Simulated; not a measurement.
**YPt3: further runs on the relaxed cell**

The task, for YPt3: compute bands, density of states and charges, compare with the cell as listed and fit an equation of state.

Computed with an electronic-structure code (DFT PBEsol, scalar-relativistic, plane waves, PAW, unless a step's input says otherwise).

## (1) The system as given

It takes space group Pm-3m (No. 221, cubic). Conventional cell: a = 4.062 Å, b = 4.062 Å, c = 4.062 Å, α = 90.00°, β = 90.00°, γ = 90.00°. Y (site symmetry m-3m) is surrounded by 12 Pt at 2.87 Å. Around Pt (site symmetry 4/mmm) lie 4 Y at 2.87 Å and 8 Pt at 2.87 Å.

Structure file:

```
Y Pt
1.0
     4.06187    0.00000    0.00000
     0.00000    4.06187    0.00000
     0.00000    0.00000    4.06187
Y Pt
1 3
Cartesian
  0.0000 0.0000 0.0000
  0.0000 2.0309 2.0309
  2.0309 0.0000 2.0309
  2.0309 2.0309 0.0000
```

This cell was relaxed beforehand with the same method: volume 16.75 Å³/atom, gap on the mesh none (metal).

## (2) Bands, states and charges

input.yaml

```yaml
crystal:
  lattice:
    - [4.0618730067, 0.0, 0.0]
    - [0.0, 4.0618730067, 0.0]
    - [0.0, 0.0, 4.0618730067]
  atoms:
    - { symbol: "Y", position: [0.0, 0.0, 0.0] }
    - { symbol: Pt, position: [0.0, 0.5, 0.5] }
    - { symbol: Pt, position: [0.5, 0.0, 0.5] }
    - { symbol: Pt, position: [0.5, 0.5, 0.0] }
basis:
  ecutwfc: 420
kpoints:
  mp_grid: { grid: [10, 10, 10] }
  band_path:
    path:
      - [[0.0, 0.0, 0.0], [0.0, 0.5, 0.0], [0.5, 0.5, 0.0], [0.0, 0.0, 0.0], [0.5, 0.5, 0.5], [0.0, 0.5, 0.0]]
      - [[0.5, 0.5, 0.5], [0.5, 0.5, 0.0]]
    npoints: 14
hamiltonian:
  xc: pbesol
scf:
  occupations: { method: gaussian, width: 0.1 }
  n_extra_bands: 10
output:
  forces: true
  stress: true
  eigenvalues: true
  populations: true
  dos: { projected: true, de: 0.02, nscf_kmesh: { grid: [15, 15, 15] } }
  bader: true
  write_density: true
  write_potential: true
  elf: true
  volumetric_format: npy
```

Started as:

```sh
$ dft run input.yaml --threads 1 --pin off --max-ram 2560MiB --backend cpu --events-out ev --progress --plain --runs-dir out
```

Output, shortened:

```text
Warning: RAYON_NUM_THREADS=1 ignored (pool sized by the plan → 1); use --threads N
scf.n_extra_bands = 10 over 33 filled bands (N_el = 65.0): the run solves 43 bands
[...]
Pseudopotentials: kind: paw
Pseudopotential: Y, paw, valence charge 11, recommended cutoff 420 eV (normal), Y.paw
Pseudopotential: Pt, paw, valence charge 18, recommended cutoff 420 eV (normal), Pt.paw
Functional definition: PBEsol
[...]
Crystal: 4 atoms, lattice volume = 67.016 Å³
Basis set: ecut = 420 eV, 1357 PW (Γ), exchange–correlation on 60×60×60 points (8 copies of the dense FFT grid, shifted against one another)
Bands: 43, of which v1, the nominal top of the filled ones, is band 33 counted from 1 (32 counted from 0)
Symmetry: 48 space group operations
Space group: Pm-3m (ITA 221), of the structure as read, at distance tolerance 4.1e-5 Å
k-points: 56 of 1000
[...]
SCF iter   1: F=—  HF=-40950.512482 eV  |F-HF|=—  |Δ(HF+E_count)|=         —  Δρ=7.37e-3  dr2=4.75e-2  ethr=1.77e-3  ⟨swp⟩=5.5  Hψ=8517  notcnv=0  defer=32
[...]
SCF iter   6: F=-40950.505505 eV  HF=-40950.505505 eV  |F-HF|=2.59e-8  |Δ(HF+E_count)|=   4.18e-7  Δρ=9.68e-6  dr2=5.32e-8  ethr=1.54e-10  ⟨swp⟩=10.5  Hψ=15991  notcnv=0
[...]
NSCF: frozen V_eff on 86 k-points
NSCF: frozen V_eff on 120 k-points
SCF converged after 6 iterations
Free energy (F): -40950.505505 eV
[...]
E sigma→0 (E₀):  -40950.497999 eV
Entropy (-TS):   -0.015013 eV (-3.753 meV/atom)
Fermi energy:    19.930885 eV
[...]
--- Forces (eV/Å), atoms counted from 1 ---
  atom   1  Y     -0.00000000     0.00000000     0.00000000
  atom   2  Pt     0.00000000    -0.00000000     0.00000000
  atom   3  Pt     0.00000000    -0.00000000     0.00000000
  atom   4  Pt     0.00000000     0.00000000     0.00000000
[...]
--- Stress (GPa, compression-positive) ---
        0.004791       0.000000       0.000000
        0.000000       0.004791       0.000000
        0.000000       0.000000       0.004791
  P = ⅓ Tr σ = 0.0048 GPa (0.048 kbar)
--- Band table (eV; the first three rows and the last of 56) ---
[...]
--- Löwdin populations: 4 sites ---
  site symbol       q [e]
     0      Y     11.1754
     1     Pt     17.8075
     2     Pt     17.8075
     3     Pt     17.8075
  spilling = 0.006188 (of n_electrons = 65.000000)
--- Bader charges: 4 sites ---
  site symbol  charge [e]  shift [e]
     0      Y      1.6791     0.0000
     1     Pt     -0.5597     0.0000
     2     Pt     -0.5597     0.0000
     3     Pt     -0.5597     0.0000
  estimated error of the sums over rays = 2.4e-4 e
```

Run time: 47 s. Hardware: 1 thread of Arm Neoverse V1, shared host; peak memory 0.46 GiB.

Site by site:

```csv
atom,Löwdin electrons,Bader charge (e),Bader volume (Å³)
Y1,11.18,+1.68,12.1
Pt2,17.81,-0.56,18.3
Pt3,17.81,-0.56,18.3
Pt4,17.81,-0.56,18.3
```

The Löwdin counts miss 0.40 of the 65 electrons, which the atomic orbitals do not span, so they are no charges.

bands.tsv at the labelled points (eV, zero at the Fermi level; the bands nearest the Fermi level):

| point | band 29 | band 30 | band 31 | band 32 | band 33 | band 34 | band 35 | band 36 |
| --- | --- | --- | --- | --- | --- | --- | --- | --- |
| Γ | -0.07 | 0.40 | 0.40 | 0.40 | 2.87 | 2.87 | 2.87 | 4.11 |
| X | -1.90 | -1.81 | -1.81 | -0.77 | 0.41 | 2.29 | 2.29 | 3.50 |
| M | -2.16 | -2.16 | -1.64 | -1.49 | -1.07 | 1.86 | 1.86 | 3.29 |
| Γ | -0.07 | 0.40 | 0.40 | 0.40 | 2.87 | 2.87 | 2.87 | 4.11 |
| R | -0.28 | -0.01 | -0.01 | -0.01 | 1.35 | 1.35 | 1.35 | 2.75 |
| X | -1.90 | -1.81 | -1.81 | -0.77 | 0.41 | 2.29 | 2.29 | 3.50 |
| R | -0.28 | -0.01 | -0.01 | -0.01 | 1.35 | 1.35 | 1.35 | 2.75 |
| M | -2.16 | -2.16 | -1.64 | -1.49 | -1.07 | 1.86 | 1.86 | 3.29 |

Counts of states by energy window (eV from the Fermi level), total and by projection:

```
from  to  total  Y 4d  Pt 6s  Pt 5d
  -8  -7   0.30  0.00   0.20   0.02
  -7  -6   0.92  0.06   0.51   0.22
  -6  -5   3.33  0.44   0.67   2.06
  -5  -4   5.99  0.42   0.32   5.01
  -4  -3   5.92  0.32   0.19   5.26
  -3  -2   7.59  0.44   0.30   6.68
  -2  -1   5.50  0.25   0.14   4.95
  -1   0   3.45  0.36   0.15   2.58
   0   1   0.86  0.10   0.06   0.57
   1   2   0.98  0.12   0.33   0.36
   2   3   3.48  1.54   0.55   0.97
   3   4   2.59  1.78   0.07   0.51
   4   5   1.37  0.96   0.06   0.14
   5   6   1.53  0.96   0.09   0.13
```

A further 32 or so states lie below the table's range.

Density in a lattice plane of the grid's cell (edges 4.06 and 4.06 Å, at 0.000 of the third edge), which holds Y and Pt.

Ten even steps from ' ' (0.13 e/Å³) to '@' (11.64 e/Å³):
```
::--::::..                              ..::::--
--::::....                              ....::::
::......                                  ......
..                                              
                                                
                    ..........                  
                ..::----==----::..              
                ..--++**##**++--..              
              ..::++##%%@@%%##++::..            
              ..--++%%@@@@@@%%++--..            
              ..::++##%%@@%%##++::..            
                ..--++**##**++--..              
                ..::----==----::..              
                    ..........                  
                                                
..                                              
::......                                  ......
--::::....                              ....::::
::--::::..                              ..::::--
::::--::..                              ..::--::
```
Columns run along the first of these edges and rows up along the second, over one cell in 24 and 20 even steps from the bottom left corner. Atoms in the plane (fractional): Y at (0.00, 0.00), Pt at (0.50, 0.50).

ELF in the same plane.

Ten even steps from ' ' (0.08) to '@' (0.84):
```
++##@@@@@@##--      ..........      --##@@@@@@##
@@@@@@@@%%**::    ....::::::....    ::**%%@@@@@@
@@@@@@%%**--    ..::::::::::::::..    --**%%@@@@
%%%%##++--..  ..::::----::----::::..  ..--++##%%
==--::..    ..::------------------::..    ..::--
          ..::--======++++++======--::..        
      ....::--==++++**********++++==--::....    
    ....::----==++**##########**++==----::....  
......::::----==**##############**==----::::....
......::::----==**##############**==----::::....
......::::----==**##############**==----::::....
    ....::----==++**##########**++==----::....  
      ....::--==++++**********++++==--::....    
          ..::--======++++++======--::..        
==--::..    ..::------------------::..    ..::--
%%%%##++--..  ..::::----::----::::..  ..--++##%%
@@@@@@%%**--    ..::::::::::::::..    --**%%@@@@
@@@@@@@@%%**::    ....::::::....    ::**%%@@@@@@
++##@@@@@@##--      ..........      --##@@@@@@##
--++%%@@@@%%==        ......        ==%%@@@@%%++
```
Columns run along the first of these edges and rows up along the second, over one cell in 24 and 20 even steps from the bottom left corner. Atoms in the plane (fractional): Y at (0.00, 0.00), Pt at (0.50, 0.50).

Both are smooth fields of the valence electrons: close to the nuclei they are not physical.

## (3) The cell as listed, for comparison

input.yaml

```yaml
crystal:
  lattice:
    - [4.0761, 0.0, 0.0]
    - [0.0, 4.0761, 0.0]
    - [0.0, 0.0, 4.0761]
  atoms:
    - { symbol: "Y", position: [0.0, 0.0, 0.0] }
    - { symbol: Pt, position: [0.0, 0.5, 0.5] }
    - { symbol: Pt, position: [0.5, 0.0, 0.5] }
    - { symbol: Pt, position: [0.5, 0.5, 0.0] }
basis:
  ecutwfc: 420
kpoints:
  mp_grid: { grid: [10, 10, 10] }
hamiltonian:
  xc: pbesol
scf:
  occupations: { method: gaussian, width: 0.1 }
output:
  forces: true
  stress: true
  eigenvalues: true
  populations: true
```

Started as:

```sh
$ dft run input.yaml --threads 1 --pin off --max-ram 2560MiB --backend cpu --events-out ev --progress --plain --runs-dir out
```

Output, shortened:

```text
Warning: RAYON_NUM_THREADS=1 ignored (pool sized by the plan → 1); use --threads N
[...]
[... 4 set-up lines as earlier in the session ...]
[...]
Crystal: 4 atoms, lattice volume = 67.723 Å³
Basis set: ecut = 420 eV, 1357 PW (Γ), exchange–correlation on 60×60×60 points (8 copies of the dense FFT grid, shifted against one another)
Bands: 39, of which v1, the nominal top of the filled ones, is band 33 counted from 1 (32 counted from 0)
[... 2 set-up lines as earlier in the session ...]
k-points: 56 of 1000
[...]
SCF iter   1: F=—  HF=-40950.507891 eV  |F-HF|=—  |Δ(HF+E_count)|=         —  Δρ=7.32e-3  dr2=4.74e-2  ethr=1.77e-3  ⟨swp⟩=5.4  Hψ=7257  notcnv=0
[...]
SCF converged after 6 iterations
Free energy (F): -40950.501057 eV
[...]
E sigma→0 (E₀):  -40950.493369 eV
Entropy (-TS):   -0.015377 eV (-3.844 meV/atom)
Fermi energy:    19.665593 eV
[...]
--- Forces (eV/Å), atoms counted from 1 ---
  atom   1  Y     -0.00000000     0.00000000     0.00000000
  atom   2  Pt     0.00000000     0.00000000    -0.00000000
  atom   3  Pt     0.00000000    -0.00000000    -0.00000000
  atom   4  Pt     0.00000000    -0.00000000     0.00000000
[...]
--- Stress (GPa, compression-positive) ---
       -1.998849       0.000000       0.000000
        0.000000      -1.998849       0.000000
        0.000000       0.000000      -1.998849
  P = ⅓ Tr σ = -1.9988 GPa (-19.988 kbar)
--- Band table (eV; the first three rows and the last of 56) ---
[...]
--- Löwdin populations: 4 sites ---
  site symbol       q [e]
     0      Y     11.1567
     1     Pt     17.8138
     2     Pt     17.8138
     3     Pt     17.8138
  spilling = 0.006180 (of n_electrons = 65.000000)
```

It took 9.5 s on 1 thread of Arm Neoverse V1, shared host; peak memory 0.39 GiB.

By site:

```
atom  Löwdin electrons
  Y1             11.16
 Pt2             17.81
 Pt3             17.81
 Pt4             17.81
```

The Löwdin counts miss 0.40 of the 65 electrons, which the atomic orbitals do not span, so they are no charges.

## (4) Volume × 0.97

input.yaml: that of step 3 with these lines changed.

```diff
@@ -2,5 +2,5 @@
   lattice:
-    - [4.0761, 0.0, 0.0]
-    - [0.0, 4.0761, 0.0]
-    - [0.0, 0.0, 4.0761]
+    - [4.0208411811, 0.0, 0.0]
+    - [0.0, 4.0208411811, 0.0]
+    - [0.0, 0.0, 4.0208411811]
   atoms:
@@ -22,2 +22 @@
   eigenvalues: true
-  populations: true
```

Started as:

```sh
$ dft run input.yaml --threads 1 --pin off --max-ram 2560MiB --backend cpu --events-out ev --progress --plain --runs-dir out
```

Output, shortened:

```text
Warning: RAYON_NUM_THREADS=1 ignored (pool sized by the plan → 1); use --threads N
[...]
[... 4 set-up lines as earlier in the session ...]
[...]
Crystal: 4 atoms, lattice volume = 65.006 Å³
Basis set: ecut = 420 eV, 1309 PW (Γ), exchange–correlation on 54×54×54 points (8 copies of the dense FFT grid, shifted against one another)
Bands: 39, of which v1, the nominal top of the filled ones, is band 33 counted from 1 (32 counted from 0)
[... 1 set-up line as earlier in the session ...]
Space group: Pm-3m (ITA 221), of the structure as read, at distance tolerance 4.0e-5 Å
k-points: 56 of 1000
[...]
SCF iter   1: F=—  HF=-40950.473794 eV  |F-HF|=—  |Δ(HF+E_count)|=         —  Δρ=7.61e-3  dr2=4.88e-2  ethr=1.77e-3  ⟨swp⟩=5.4  Hψ=7358  notcnv=0
[...]
SCF iter   6: F=-40950.466150 eV  HF=-40950.466150 eV  |F-HF|=5.80e-8  |Δ(HF+E_count)|=   1.98e-7  Δρ=1.20e-5  dr2=9.66e-8  ethr=1.54e-10  ⟨swp⟩=7.3  Hψ=8498  notcnv=0
[...]
SCF converged after 6 iterations
Free energy (F): -40950.466150 eV
[...]
E sigma→0 (E₀):  -40950.459101 eV
Entropy (-TS):   -0.014099 eV (-3.525 meV/atom)
Fermi energy:    20.719809 eV
[...]
--- Forces (eV/Å), atoms counted from 1 ---
  atom   1  Y      0.00000000     0.00000000    -0.00000000
  atom   2  Pt     0.00000000     0.00000000    -0.00000000
  atom   3  Pt     0.00000000    -0.00000000    -0.00000000
  atom   4  Pt    -0.00000000    -0.00000000     0.00000000
[...]
--- Stress (GPa, compression-positive) ---
        6.463842       0.000000      -0.000000
        0.000000       6.463842       0.000000
        0.000000       0.000000       6.463842
  P = ⅓ Tr σ = 6.4638 GPa (64.638 kbar)
--- Band table (eV; the first three rows and the last of 56) ---
[...]
```

Wall time 7.3 s (1 thread of Arm Neoverse V1, shared host); peak memory 0.38 GiB.

## (5) The cell scaled to 1.03 of its volume

input.yaml: that of step 4 with these lines changed.

```diff
@@ -2,5 +2,5 @@
   lattice:
-    - [4.0208411811, 0.0, 0.0]
-    - [0.0, 4.0208411811, 0.0]
-    - [0.0, 0.0, 4.0208411811]
+    - [4.1020921868, 0.0, 0.0]
+    - [0.0, 4.1020921868, 0.0]
+    - [0.0, 0.0, 4.1020921868]
   atoms:
```

Started as:

```sh
$ dft run input.yaml --threads 1 --pin off --max-ram 2560MiB --backend cpu --events-out ev --progress --plain --runs-dir out
```

Output, shortened:

```text
[...]
SCF converged after 6 iterations
Free energy (F): -40950.470801 eV
[...]
E sigma→0 (E₀):  -40950.462762 eV
Entropy (-TS):   -0.016079 eV (-4.020 meV/atom)
Fermi energy:    19.191564 eV
[...]
--- Forces (eV/Å), atoms counted from 1 ---
  atom   1  Y     -0.00000000     0.00000000    -0.00000000
  atom   2  Pt     0.00000000     0.00000000     0.00000000
  atom   3  Pt     0.00000000    -0.00000000    -0.00000000
  atom   4  Pt    -0.00000000     0.00000000    -0.00000000
[...]
--- Stress (GPa, compression-positive) ---
       -5.373032       0.000000       0.000000
        0.000000      -5.373032       0.000000
        0.000000       0.000000      -5.373032
  P = ⅓ Tr σ = -5.3730 GPa (-53.730 kbar)
--- Band table (eV; the first three rows and the last of 56) ---
[...]
```

Wall time 7.3 s (1 thread of Arm Neoverse V1, shared host); peak memory 0.39 GiB.

## (6) Point at V/V0 = 0.94

input.yaml: that of step 5 with these lines changed.

```diff
@@ -2,5 +2,5 @@
   lattice:
-    - [4.1020921868, 0.0, 0.0]
-    - [0.0, 4.1020921868, 0.0]
-    - [0.0, 0.0, 4.1020921868]
+    - [3.9789543727, 0.0, 0.0]
+    - [0.0, 3.9789543727, 0.0]
+    - [0.0, 0.0, 3.9789543727]
   atoms:
```

Started as:

```sh
$ dft run input.yaml --threads 1 --pin off --max-ram 2560MiB --backend cpu --events-out ev --progress --plain --runs-dir out
```

Output, shortened:

```text
Warning: RAYON_NUM_THREADS=1 ignored (pool sized by the plan → 1); use --threads N
[...]
[... 4 set-up lines as earlier in the session ...]
[...]
Crystal: 4 atoms, lattice volume = 62.995 Å³
Basis set: ecut = 420 eV, 1237 PW (Γ), exchange–correlation on 54×54×54 points (8 copies of the dense FFT grid, shifted against one another)
Bands: 39, of which v1, the nominal top of the filled ones, is band 33 counted from 1 (32 counted from 0)
[... 2 set-up lines as earlier in the session ...]
k-points: 56 of 1000
[...]
SCF iter   1: F=—  HF=-40950.346045 eV  |F-HF|=—  |Δ(HF+E_count)|=         —  Δρ=7.84e-3  dr2=4.93e-2  ethr=1.77e-3  ⟨swp⟩=5.4  Hψ=7438  notcnv=0
[...]
SCF iter   6: F=-40950.337871 eV  HF=-40950.337871 eV  |F-HF|=4.14e-8  |Δ(HF+E_count)|=   2.23e-7  Δρ=1.13e-5  dr2=7.56e-8  ethr=1.54e-10  ⟨swp⟩=7.2  Hψ=8462  notcnv=0
[...]
SCF converged after 6 iterations
Free energy (F): -40950.337871 eV
[...]
E sigma→0 (E₀):  -40950.331191 eV
Entropy (-TS):   -0.013360 eV (-3.340 meV/atom)
Fermi energy:    21.562997 eV
[...]
--- Forces (eV/Å), atoms counted from 1 ---
  atom   1  Y      0.00000000     0.00000000    -0.00000000
  atom   2  Pt     0.00000000    -0.00000000    -0.00000000
  atom   3  Pt     0.00000000    -0.00000000    -0.00000000
  atom   4  Pt    -0.00000000    -0.00000000    -0.00000000
[...]
--- Stress (GPa, compression-positive) ---
       14.215270      -0.000000       0.000000
        0.000000      14.215270       0.000000
        0.000000       0.000000      14.215270
  P = ⅓ Tr σ = 14.2153 GPa (142.153 kbar)
--- Band table (eV; the first three rows and the last of 56) ---
[...]
```

It took 7.1 s on 1 thread of Arm Neoverse V1, shared host; peak memory 0.38 GiB.

(Part 1 of 2 ends here.)
